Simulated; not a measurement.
# MnInO3: a trial structure relaxed

Aim: relax MnInO3 from this start, structure listed in a database for this formula (P6_3/mmc, No. 194), and see where it ends.

Computed with an electronic-structure code (DFT PBEsol, scalar-relativistic, plane waves, PAW, unless a step's input says otherwise).

## 1. The system as given

Symmetry: P6_3/mmc, No. 194, hexagonal system. Conventional cell: a = 3.462 Å, b = 3.462 Å, c = 11.825 Å, α = 90.00°, β = 90.00°, γ = 120.00°. Around Mn (site symmetry -6m2) lie 5 O at 1.96 to 2.00 Å. In (site symmetry -3m) is surrounded by 6 O at 2.23 Å. O (site symmetry 3m) has 1 Mn at 1.96 Å and 3 In at 2.23 Å in its first shell of neighbours. O (site symmetry -6m2) has 3 Mn at 2.00 Å in its first shell of neighbours.

As a file:

```
CELL_PARAMETERS angstrom
3.46207 0.00000 0.00000
-1.73103 2.99824 0.00000
0.00000 0.00000 11.82544
ATOMIC_POSITIONS crystal
Mn 0.66667 0.33333 0.25000
Mn 0.33333 0.66667 0.75000
In 0.00000 0.00000 0.50000
In 0.00000 0.00000 0.00000
O 0.66667 0.33333 0.41547
O 0.33333 0.66667 0.58453
O 0.33333 0.66667 0.91547
O 0.66667 0.33333 0.08453
O 0.00000 0.00000 0.25000
O 0.00000 0.00000 0.75000
```

## 2. Probe: one point at the start

input.yaml reads:

```yaml
crystal:
  lattice:
    - [3.4620693638, 0.0, 0.0]
    - [-1.7310346819, 2.9982400187, 0.0]
    - [0.0, 0.0, 11.8254440001]
  atoms:
    - { symbol: Mn, position: [0.66666667, 0.33333333, 0.25], spin: 4.0 }
    - { symbol: Mn, position: [0.33333333, 0.66666667, 0.75], spin: 4.0 }
    - { symbol: In, position: [0.0, 0.0, 0.5] }
    - { symbol: In, position: [0.0, 0.0, 0.0] }
    - { symbol: O, position: [0.66666667, 0.33333333, 0.415472] }
    - { symbol: O, position: [0.33333333, 0.66666667, 0.584528] }
    - { symbol: O, position: [0.33333333, 0.66666667, 0.915472] }
    - { symbol: O, position: [0.66666667, 0.33333333, 0.084528] }
    - { symbol: O, position: [0.0, 0.0, 0.25] }
    - { symbol: O, position: [0.0, 0.0, 0.75] }
basis:
  ecutwfc: 420
kpoints:
  mp_grid: { grid: [6, 6, 2] }
hamiltonian:
  xc: pbesol
scf:
  occupations: { method: gaussian, width: 0.1 }
  lower_state_search: "off"
output:
  forces: true
  stress: true
  eigenvalues: true
  populations: true
magnetization:
  spin_polarized: true
```

Started as:

```console
$ dft run input.yaml --threads 1 --pin off --max-ram 2560MiB --backend cpu --events-out ev --progress --plain --runs-dir out
```

The log of the run, shortened:

```text
[...]
SCF converged after 13 iterations
Magnetization: 7.9567 μB (49.9783 up, 42.0217 down)
Absolute magnetization: 8.1687 μB (∫|ρ↑−ρ↓|, with the PAW one-centre terms)
Spin contamination: 0.0921 ħ² per cell (⟨S²⟩ above its minimum at these occupations)
[...]
Free energy (F): -22154.216624 eV
[...]
E sigma→0 (E₀):  -22154.212400 eV
Entropy (-TS):   -0.008448 eV (-0.845 meV/atom)
Fermi energy:    10.554207 eV
[...]
--- Forces (eV/Å), atoms counted from 1 ---
  atom   1  Mn     0.00000000    -0.00000000     0.00000000
  atom   2  Mn     0.00000000     0.00000000     0.00000000
  atom   3  In    -0.00000000     0.00000000    -0.00000000
  atom   4  In     0.00000000     0.00000000     0.00000000
  atom   5  O      0.00000000     0.00000000    -0.41746578
  atom   6  O      0.00000000    -0.00000000     0.41746578
  atom   7  O      0.00000000    -0.00000000    -0.41746578
  atom   8  O      0.00000000     0.00000000     0.41746578
[...]
--- Stress (GPa, compression-positive) ---
       -9.466330       0.000000       0.000000
        0.000000      -9.466330       0.000000
        0.000000       0.000000      -9.657859
  P = ⅓ Tr σ = -9.5302 GPa (-95.302 kbar)
--- Band table (eV; the first three rows and the last of 28) ---
[...]
--- Löwdin populations: 10 sites ---
  site symbol       q [e]    m [muB]
     0     Mn     13.6318     3.7077
     1     Mn     13.6318     3.7077
     2     In     11.9302     0.0500
     3     In     11.9302     0.0500
     4      O      6.7110     0.0097
     5      O      6.7110     0.0097
     6      O      6.7110     0.0097
     7      O      6.7110     0.0097
     8      O      6.8296     0.1621
     9      O      6.8296     0.1621
  spilling = 0.004052 (of n_electrons = 92.000000)
```

Run time: 25 s. Hardware: 1 thread of Arm Neoverse V1, shared host; peak memory 0.49 GiB.

Per atom:

```csv
atom,moment in the atom's sphere (μB),Löwdin electrons
Mn1,3.21,13.63
Mn2,3.21,13.63
In3,0.01,11.93
In4,0.01,11.93
O5,0.01,6.71
O6,0.01,6.71
O7,0.01,6.71
O8,0.01,6.71
O9,0.09,6.83
O10,0.09,6.83
```

The Löwdin counts miss 0.37 of the 92 electrons, which the atomic orbitals do not span, so they are no charges.

From the probe: pressure -9.5 GPa, largest force 0.42 eV/Å, gap on this mesh none (metal). With stress or forces this large, a rough relaxation on a coarse mesh goes ahead of the careful one.

## 3. A loose first relaxation

Edit input.yaml of step 2 so:

```diff
@@ -6,4 +6,4 @@
   atoms:
-    - { symbol: Mn, position: [0.66666667, 0.33333333, 0.25], spin: 4.0 }
-    - { symbol: Mn, position: [0.33333333, 0.66666667, 0.75], spin: 4.0 }
+    - { symbol: Mn, position: [0.66666667, 0.33333333, 0.25], spin: 3.54 }
+    - { symbol: Mn, position: [0.33333333, 0.66666667, 0.75], spin: 3.54 }
     - { symbol: In, position: [0.0, 0.0, 0.5] }
@@ -32 +32,6 @@
   spin_polarized: true
+relax:
+  adjacent_minimum: "off"
+  f_tol: 0.04
+  max_steps: 70
+  cell: { stress_tol: 0.4 }
```

Started as:

```console
$ dft run input.yaml --threads 1 --pin off --max-ram 2560MiB --backend cpu --events-out ev --progress --plain --runs-dir out
```

The log of the run:

```text
Warning: RAYON_NUM_THREADS=1 ignored (pool sized by the plan → 1); use --threads N
Engine: dft, aarch64-unknown-linux-gnu
Pseudopotentials: kind: paw
Pseudopotential: Mn, paw, valence charge 15, recommended cutoff 420 eV (normal), Mn.paw
Pseudopotential: In, paw, valence charge 13, recommended cutoff 420 eV (normal), In.paw
Pseudopotential: O, paw, valence charge 6, recommended cutoff 420 eV (normal), O.paw
Functional definition: PBEsol
  exchange = pbesol_x
  correlation = pbesol_c
Crystal: 10 atoms, lattice volume = 122.749 Å³
Basis set: ecut = 420 eV, 2361 PW (Γ), exchange–correlation on 48×48×160 points (8 copies of the dense FFT grid, shifted against one another)
Bands: 60, of which v1, the nominal top of the filled ones, is band 46 counted from 1 (45 counted from 0)
Symmetry: 24 space group operations
Space group: P63/mmc (ITA 194), of the structure as read, at distance tolerance 5.0e-5 Å
Magnetic group: BNS 194.263 (UNI 1493), of the structure as read, at distance tolerance 5.0e-5 Å
k-points: 14 of 72
Non-local potential: Mn, projectors of the file, l = 0: 3, l = 1: 2, l = 2: 3, l = 3: 1
Non-local potential: In, projectors of the file, l = 0: 2, l = 1: 2, l = 2: 2, l = 3: 2
Non-local potential: O, projectors of the file, l = 0: 2, l = 1: 2, l = 2: 1
PAW form: soft (Blöchl's): semilocal exchange-correlation on the pseudo side does not see the compensation charge
PAW frozen core: Mn, regenerated for the run's functional, and the local potential with it (the file was generated under x = pbe(κ = 0.804, μ = 0.2195149727645171), c = pbe(β = 0.06672455060314922))
PAW frozen core: In, regenerated for the run's functional, and the local potential with it (the file was generated under x = pbe(κ = 0.804, μ = 0.2195149727645171), c = pbe(β = 0.06672455060314922))
PAW frozen core: O, regenerated for the run's functional, and the local potential with it (the file was generated under x = pbe(κ = 0.804, μ = 0.2195149727645171), c = pbe(β = 0.06672455060314922))
PAW one-centre angular grid: Mn, 590 points (default); XC on 64 Gauss nodes
PAW one-centre angular grid: In, 590 points (default); XC on 64 Gauss nodes
PAW one-centre angular grid: O, 110 points (default); XC on 64 Gauss nodes
Initial density: superposition of atomic densities (chi_scale 0.1, normalization cell, long waves kept (reshape's long-wave potential 0.12 eV rms))
Starting moments: Σ|m| = 7.08 μB on 2 of 10 sites
Initial wavefunctions: pseudopotential atomic-orbital guess
Functional: x = pbesol(κ = 0.804, μ = 0.12345679012345678), c = pbesol(β = 0.046)
SCF iter   1: F=—  HF=-22162.330182 eV  |F-HF|=—  |Δ(HF+E_count)|=         —  Δρ=2.09e-1 (↑1.06e-1 ↓2.09e-1)  dr2=1.41e2  dr2_m=3.61e0  M=4.677 μB ∫|m|=4.849 μB  β_m=0.30  ethr=3.10e-3  ⟨swp⟩=5.9  Hψ=5701  notcnv=0  defer=30
preconditioner: auto → Kerker (q_TF=auto, 2.600 Å⁻¹)  [metal: Δε(μ)=0.013 eV  Ē_g=12.529 eV  σ=0.100 eV  W_gap=0.08  n_scr=38 (ndim 8)  ℏωp=29.2 eV  f_vac=0.000  D(μ)=10.59/eV (n_scr^D=122)]
spin=Collinear: Kerker preconditioning applied to the charge; magnetization (m = ρ↑ − ρ↓) channel mixes plain (no charge-response kernel on spin).
SCF iter   2: F=—  HF=-22156.921468 eV  |F-HF|=—  |Δ(HF+E_count)|=    5.41e0  Δρ=7.47e-2 (↑6.16e-2 ↓7.47e-2)  dr2=1.54e1  dr2_m=5.04e-1  M=7.716 μB ∫|m|=7.840 μB  β_m=0.30  ethr=3.10e-3  ⟨swp⟩=3.8  Hψ=3900  notcnv=0  defer=172
preconditioner: auto → Resta (q_TF=auto, 2.600 Å⁻¹)  ε∞=5.6  [insulator: Δε(μ)=0.120 eV  Ē_g=13.679 eV  σ=0.100 eV  W_gap=0.54  n_scr=38 (ndim 8)  ℏωp=29.2 eV  f_vac=0.000  D(μ)=2.23/eV (n_scr^D=6)  ε∞_Penn≈5.6]
spin=Collinear: Resta preconditioning applied to the charge; magnetization (m = ρ↑ − ρ↓) channel mixes plain (no charge-response kernel on spin).
SCF iter   3: F=—  HF=-22154.470623 eV  |F-HF|=—  |Δ(HF+E_count)|=    2.45e0  Δρ=4.17e-2 (↑2.75e-2 ↓4.17e-2)  dr2=3.14e0  dr2_m=4.10e-1  M=7.754 μB ∫|m|=7.911 μB  β_m=0.30  ethr=3.10e-3  ⟨swp⟩=3.0  Hψ=3583  notcnv=0  defer=148
Mixer restart at iter 3: flushing history
spin-set hold released at iteration 3 (the charge has settled, or the pull on large starting moments outlasts its swing): the magnetisation degrees of freedom join the quasi-Newton model from the next iteration; the mixer history was flushed
SCF iter   4: F=—  HF=-22154.139481 eV  |F-HF|=—  |Δ(HF+E_count)|=   3.31e-1  Δρ=2.11e-2 (↑2.03e-2 ↓2.11e-2)  dr2=7.91e-1  dr2_m=2.72e-1  M=7.773 μB ∫|m|=7.947 μB  β_m=0.39  ethr=3.10e-3  ⟨swp⟩=2.3  Hψ=2392  notcnv=0  defer=142
SCF iter   5: F=—  HF=-22154.162094 eV  |F-HF|=—  |Δ(HF+E_count)|=   2.26e-2  Δρ=1.54e-2 (↑1.02e-2 ↓1.54e-2)  dr2=3.29e-1  dr2_m=9.47e-2  M=7.797 μB ∫|m|=7.976 μB  β_m=0.58  ethr=8.60e-4  ⟨swp⟩=2.0  Hψ=1829  notcnv=0  defer=142
SCF iter   6: F=—  HF=-22154.210824 eV  |F-HF|=—  |Δ(HF+E_count)|=   4.87e-2  Δρ=3.70e-3 (↑2.22e-3 ↓3.70e-3)  dr2=2.11e-2  dr2_m=6.13e-3  M=7.923 μB ∫|m|=8.114 μB  β_m=0.79  ethr=3.57e-4  ⟨swp⟩=2.5  Hψ=3250  notcnv=0  defer=142
SCF iter   7: F=—  HF=-22154.216608 eV  |F-HF|=—  |Δ(HF+E_count)|=   5.78e-3  Δρ=1.29e-3 (↑1.29e-3 ↓1.12e-3)  dr2=5.67e-3  dr2_m=6.70e-5  M=7.957 μB ∫|m|=8.156 μB  β_m=0.75  ethr=2.29e-5  ⟨swp⟩=2.0  Hψ=2465  notcnv=0  defer=142
SCF iter   8: F=—  HF=-22154.216937 eV  |F-HF|=—  |Δ(HF+E_count)|=   3.29e-4  Δρ=8.25e-4 (↑7.08e-4 ↓8.25e-4)  dr2=2.37e-3  dr2_m=4.71e-5  M=7.954 μB ∫|m|=8.154 μB  β_m=0.76  ethr=6.16e-6  ⟨swp⟩=2.0  Hψ=2544  notcnv=0  defer=142
SCF iter   9: F=—  HF=-22154.216891 eV  |F-HF|=—  |Δ(HF+E_count)|=   4.64e-5  Δρ=3.75e-4 (↑3.75e-4 ↓2.20e-4)  dr2=4.29e-4  dr2_m=2.48e-5  M=7.956 μB ∫|m|=8.157 μB  β_m=0.78  ethr=2.58e-6  ⟨swp⟩=2.0  Hψ=2421  notcnv=0  defer=142
SCF iter  10: F=—  HF=-22154.217024 eV  |F-HF|=—  |Δ(HF+E_count)|=   1.33e-4  Δρ=1.11e-4 (↑1.11e-4 ↓9.23e-5)  dr2=4.89e-5  dr2_m=5.13e-7  M=7.956 μB ∫|m|=8.156 μB  β_m=0.76  ethr=4.66e-7  ⟨swp⟩=2.0  Hψ=2476  notcnv=0  defer=142
SCF iter  11: F=—  HF=-22154.216622 eV  |F-HF|=—  |Δ(HF+E_count)|=   4.02e-4  Δρ=5.64e-5 (↑5.64e-5 ↓2.04e-5)  dr2=5.01e-6  dr2_m=7.38e-7  M=7.957 μB ∫|m|=8.158 μB  β_m=0.88  ethr=5.32e-8  ⟨swp⟩=2.0  Hψ=2442  notcnv=0  defer=142
SCF iter  12: F=—  HF=-22154.216624 eV  |F-HF|=—  |Δ(HF+E_count)|=   2.16e-6  Δρ=1.50e-5 (↑1.50e-5 ↓5.56e-6)  dr2=4.15e-7  dr2_m=5.12e-8  M=7.957 μB ∫|m|=8.158 μB  β_m=0.91  ethr=5.44e-9  ⟨swp⟩=2.0  Hψ=2084  notcnv=0  defer=142
SCF iter  13: F=—  HF=-22154.216624 eV  |F-HF|=—  |Δ(HF+E_count)|=   6.85e-9  Δρ=7.13e-6 (↑6.19e-6 ↓7.13e-6)  dr2=1.82e-7  dr2_m=1.59e-9  M=7.957 μB ∫|m|=8.158 μB  β_m=0.80  ethr=1.09e-10  ⟨swp⟩=11.0  Hψ=7482  notcnv=0
SCF iter  14: F=-22154.216624 eV  HF=-22154.216624 eV  |F-HF|=3.27e-11  |Δ(HF+E_count)|=   2.58e-8  Δρ=8.89e-7 (↑5.53e-7 ↓8.89e-7)  dr2=1.62e-9  dr2_m=2.37e-10  M=7.957 μB ∫|m|=8.158 μB  ethr=1.09e-10  ⟨swp⟩=3.6  Hψ=4812  notcnv=0
SCF 1 converged in 14 iterations: F = -22154.216624 eV  dr2 = 1.62e-9
relax step   1: F+E_penalty+E_count = -22154.21662428 eV  Δ(F+E_penalty+E_count) = +0.000e0 eV  max|allowed force component| = 4.175e-1 eV/Å  Δτ_max = 0.0000 Å  P = -9.531 GPa  Ω = 122.749 Å³  (14 SCF iters, dr2 threshold 1.00e-7 eV, accepted)
[... 18 lines left out ...]
relax step   2: F+E_penalty+E_count = -22154.46729136 eV  Δ(F+E_penalty+E_count) = -2.507e-1 eV  max|allowed force component| = 3.558e-1 eV/Å  Δτ_max = 0.0058 Å  P = -2.746 GPa  Ω = 117.250 Å³  energy of the carried Pulay correction = +2.409e-2 eV  (9 SCF iters, dr2 threshold 1.00e-6 eV, accepted)
[... 14 lines left out ...]
relax step   3: F+E_penalty+E_count = -22154.50606130 eV  Δ(F+E_penalty+E_count) = -3.877e-2 eV  max|allowed force component| = 1.118e-1 eV/Å  Δτ_max = 0.0299 Å  P = +0.601 GPa  Ω = 115.085 Å³  energy of the carried Pulay correction = +3.388e-2 eV  (8 SCF iters, dr2 threshold 1.00e-6 eV, accepted)
[... 12 lines left out ...]
relax step   4: F+E_penalty+E_count = -22154.50664820 eV  Δ(F+E_penalty+E_count) = -5.869e-4 eV  max|allowed force component| = 2.454e-3 eV/Å  Δτ_max = 0.0067 Å  P = +0.107 GPa  Ω = 115.458 Å³  energy of the carried Pulay correction = +3.218e-2 eV  (7 SCF iters, dr2 threshold 1.00e-6 eV, accepted)
[... 12 lines left out ...]
relax step   5: F+E_penalty+E_count = -22154.48305745 eV  Δ(F+E_penalty+E_count) = +2.359e-2 eV  max|allowed force component| = 3.313e-3 eV/Å  Δτ_max = 0.0000 Å  P = -0.222 GPa  Ω = 115.458 Å³  stress off target by 2.26e-1 GPa  SCF on the basis re-selected at this cell (its energy is not comparable with the rows above)  (7 SCF iters)
basis re-selected at this cell: Δ(F+E_penalty+E_count) = +2.359e-2 eV, ΔP = -0.329 GPa vs the last step (what re-selecting the basis moved, of the pressure what is left beyond the Pulay correction that the steps carried, after the strain that the cell walked since its last selection, with what the two solves' SCF thresholds leave and, on support functions, any second-order correction that the steps lacked; it is no measure of the basis error at this ecutwfc). This SCF's stress stands 2.26e-1 GPa from its target on what of the cell is left free (relax.cell.stress_tol is 4.00e-1 GPa) and its largest allowed force component is 3.31e-3 eV/Å (relax.f_tol is 4.00e-2 eV/Å): within both
SCF converged after 7 iterations
Magnetization: 7.7266 μB (49.8633 up, 42.1367 down)
Absolute magnetization: 7.8784 μB (∫|ρ↑−ρ↓|, with the PAW one-centre terms)
Spin contamination: 0.0739 ħ² per cell (⟨S²⟩ above its minimum at these occupations)
Per-site moments (μB) at R_I (Å): [(3.053155937028468, 0.7879657322704968), (3.0531559370284684, 0.7879657322704968), (0.01373661073642662, 0.9066871012559837), (0.013736610736426694, 0.9066871012559837), (0.017543904958344632, 0.7879657322704972), (0.017543904958344195, 0.7879657322704968), (0.017543904958344562, 0.7879657322704968), (0.017543904958344368, 0.7879657322704968), (0.09515174313762301, 0.8033168176110096), (0.09515174313762205, 0.8033168176110097)]
Free energy (F): -22154.483057 eV
Harris-Foulkes:  -22154.483057 eV  (|F-HF|=3.31e-9)
Internal energy: -22154.470178 eV  (E = F + TS)
E sigma→0 (E₀):  -22154.476618 eV
Entropy (-TS):   -0.012879 eV (-1.288 meV/atom)
Fermi energy:    11.843395 eV
--- Per-component energies (eV) ---
  E_band       = -561.016225
  E_kinetic    = 2136.682139
  E_local      = -8263.282360  (includes V_loc(G=0)·N_el)
  E_nonlocal   = 1526.638736
  E_hartree    = 3255.162240
  E_xc         = -1083.302300
  E_vxc        = -1043.249411  (∫ρ·V_xc dr)
  E_paw        = -11633.535231  (= ΣΔE_a)
  E_vpaw       = -1428.146263  (= ΣTr[D̂ρ^β])
  E_aug_tail   = 0.014360  (compensation charges beyond the density's cutoff)
  E_ewald      = -8093.870593
  E_core_change = 1.022833  (= ΣΔE_core)
  E_smearing   = -0.012879  (= −TS)
  E_closure    = 0.000000  (closes the sum)
  Σ components = -22154.483057   (vs F -22154.483057, Δ=0.00e0)
--- Forces (eV/Å), atoms counted from 1 ---
  atom   1  Mn    -0.00000000     0.00000000    -0.00000000
  atom   2  Mn     0.00000000    -0.00000000     0.00000000
  atom   3  In     0.00000000    -0.00000000     0.00000000
  atom   4  In     0.00000000    -0.00000000    -0.00000000
  atom   5  O      0.00000000     0.00000000    -0.00331318
  atom   6  O     -0.00000000    -0.00000000     0.00331318
  atom   7  O     -0.00000000    -0.00000000    -0.00331318
  atom   8  O      0.00000000     0.00000000     0.00331318
  atom   9  O     -0.00000000    -0.00000000     0.00000000
  atom  10  O      0.00000000     0.00000000    -0.00000000
  max |Σ_I F_I| component: 2.72e-17 eV/Å
--- Stress (GPa, compression-positive) ---
       -0.225986       0.000000      -0.000000
        0.000000      -0.225986       0.000000
       -0.000000       0.000000      -0.214443
  P = ⅓ Tr σ = -0.2221 GPa (-2.221 kbar)
--- Band table (eV; the first three rows and the last of 28) ---
  k-point 0 ↑: bands = ["-70.2291", "-70.2291", "-39.2062", "-39.2062", "-39.0047", "-39.0047", "-39.0047", "-39.0047", "-8.8807", "-8.5254", "-8.1481", "-7.4368", "-7.2880", "-6.9689", "-3.3342", "-3.3342", "-3.3329", "-3.3329", "-3.1484", "-3.1081", "-2.9385", "-2.9385", "-2.9379", "-2.9379", "3.9772", "4.9823", "4.9823", "4.9981", "4.9981", "5.0592", "5.7744", "6.2498", "6.8372", "6.8372", "7.2285", "7.2285", "7.4268", "7.6461", "7.6461", "8.2381", "8.2381", "8.9028", "9.5542", "9.5542", "9.7786", "9.7786", "10.5524", "10.8547", "11.7039", "12.3227", "12.3227", "12.3239", "12.3239", "13.1929", "14.9787", "15.8159", "17.2053", "17.2830", "20.9102", "20.9102"]
[... 3 lines left out ...]
--- Relaxed structure (4 steps of the walk, 4 accepted, 1 SCFs on fresh bases) ---
  F+E_penalty+E_count = -22154.48305745 eV   max|allowed force component| = 3.313e-3 eV/Å   (the final SCF, on the basis selected at the relaxed cell)
  cell:  # Å, volume = 115.4580 Å³
    - [3.3730558610346906, 0.0, 0.0]
    - [-1.6865279305173453, 2.9211520640400352, 0.0]
    - [0.0, 0.0, 11.717802228827953]
  atoms:
    - { symbol: Mn, position: [0.6666666666666665, 0.33333333333333337, 0.25] }
    - { symbol: Mn, position: [0.33333333333333337, 0.6666666666666667, 0.75] }
    - { symbol: In, position: [-5.156523958961848e-34, -8.792213414977329e-35, 0.5] }
    - { symbol: In, position: [-3.916991078709518e-34, 1.2753393279259321e-34, 7.33470758460375e-21] }
    - { symbol: O, position: [0.6666666666666665, 0.33333333333333337, 0.4130186207034536] }
    - { symbol: O, position: [0.33333333333333337, 0.6666666666666667, 0.5869813792965466] }
    - { symbol: O, position: [0.33333333333333337, 0.6666666666666667, 0.9130186207034535] }
    - { symbol: O, position: [0.6666666666666665, 0.33333333333333337, 0.08698137929654651] }
    - { symbol: O, position: [-4.4897268920855785e-33, -1.0815225442286479e-32, 0.25] }
    - { symbol: O, position: [5.639995704954697e-33, 1.0853499004488663e-32, 0.75] }
--- Löwdin populations: 10 sites ---
  site symbol       q [e]    m [muB]
     0     Mn     13.6684     3.5462
     1     Mn     13.6684     3.5462
     2     In     11.9155     0.0532
     3     In     11.9155     0.0532
     4      O      6.7138     0.0248
     5      O      6.7138     0.0248
     6      O      6.7138     0.0248
     7      O      6.7138     0.0248
     8      O      6.8014     0.1765
     9      O      6.8014     0.1765
  spilling = 0.004068 (of n_electrons = 92.000000)
```

Run time: 93 s. Hardware: 1 thread of Arm Neoverse V1, shared host; peak memory 0.51 GiB.

Step by step:

| step | E - E(step 1) (eV/cell) | largest force component (eV/Å) | pressure (GPa) | volume (Å³) |
| --- | --- | --- | --- | --- |
| 1 | 0.0000 | 0.4175 | -9.53 | 122.75 |
| 2 | -0.2507 | 0.3558 | -2.75 | 117.25 |
| 3 | -0.2894 | 0.1118 | 0.60 | 115.08 |
| 4 | -0.2900 | 0.0025 | 0.11 | 115.46 |
| 5 | -0.2664 | 0.0033 | -0.22 | 115.46 |

Step 1 is the start. Step 5 repeats the geometry before it on a plane-wave basis chosen anew for that cell, so its energy need not be comparable with the rows above.

|  | before | after | change |
| --- | --- | --- | --- |
| a (Å) | 3.462 | 3.373 | -2.6 % |
| b (Å) | 3.462 | 3.373 | -2.6 % |
| c (Å) | 11.825 | 11.718 | -0.9 % |
| volume (Å³/atom) | 12.27 | 11.55 | -5.9 % |
| shortest distance (Å) | 1.957 | 1.910 | -2.4 % |
| space group (0.01 Å) | P6_3/mmc | P6_3/mmc | same |

The run keeps the 24 symmetry operations of the start, so it could not have lowered the symmetry.

Site by site:

```csv
atom,moment in the atom's sphere (μB),Löwdin electrons
Mn1,3.05,13.67
Mn2,3.05,13.67
In3,0.01,11.92
In4,0.01,11.92
O5,0.02,6.71
O6,0.02,6.71
O7,0.02,6.71
O8,0.02,6.71
O9,0.10,6.80
O10,0.10,6.80
```

The Löwdin counts miss 0.37 of the 92 electrons, which the atomic orbitals do not span, so they are no charges.

(Continued in part 2 of 2.)
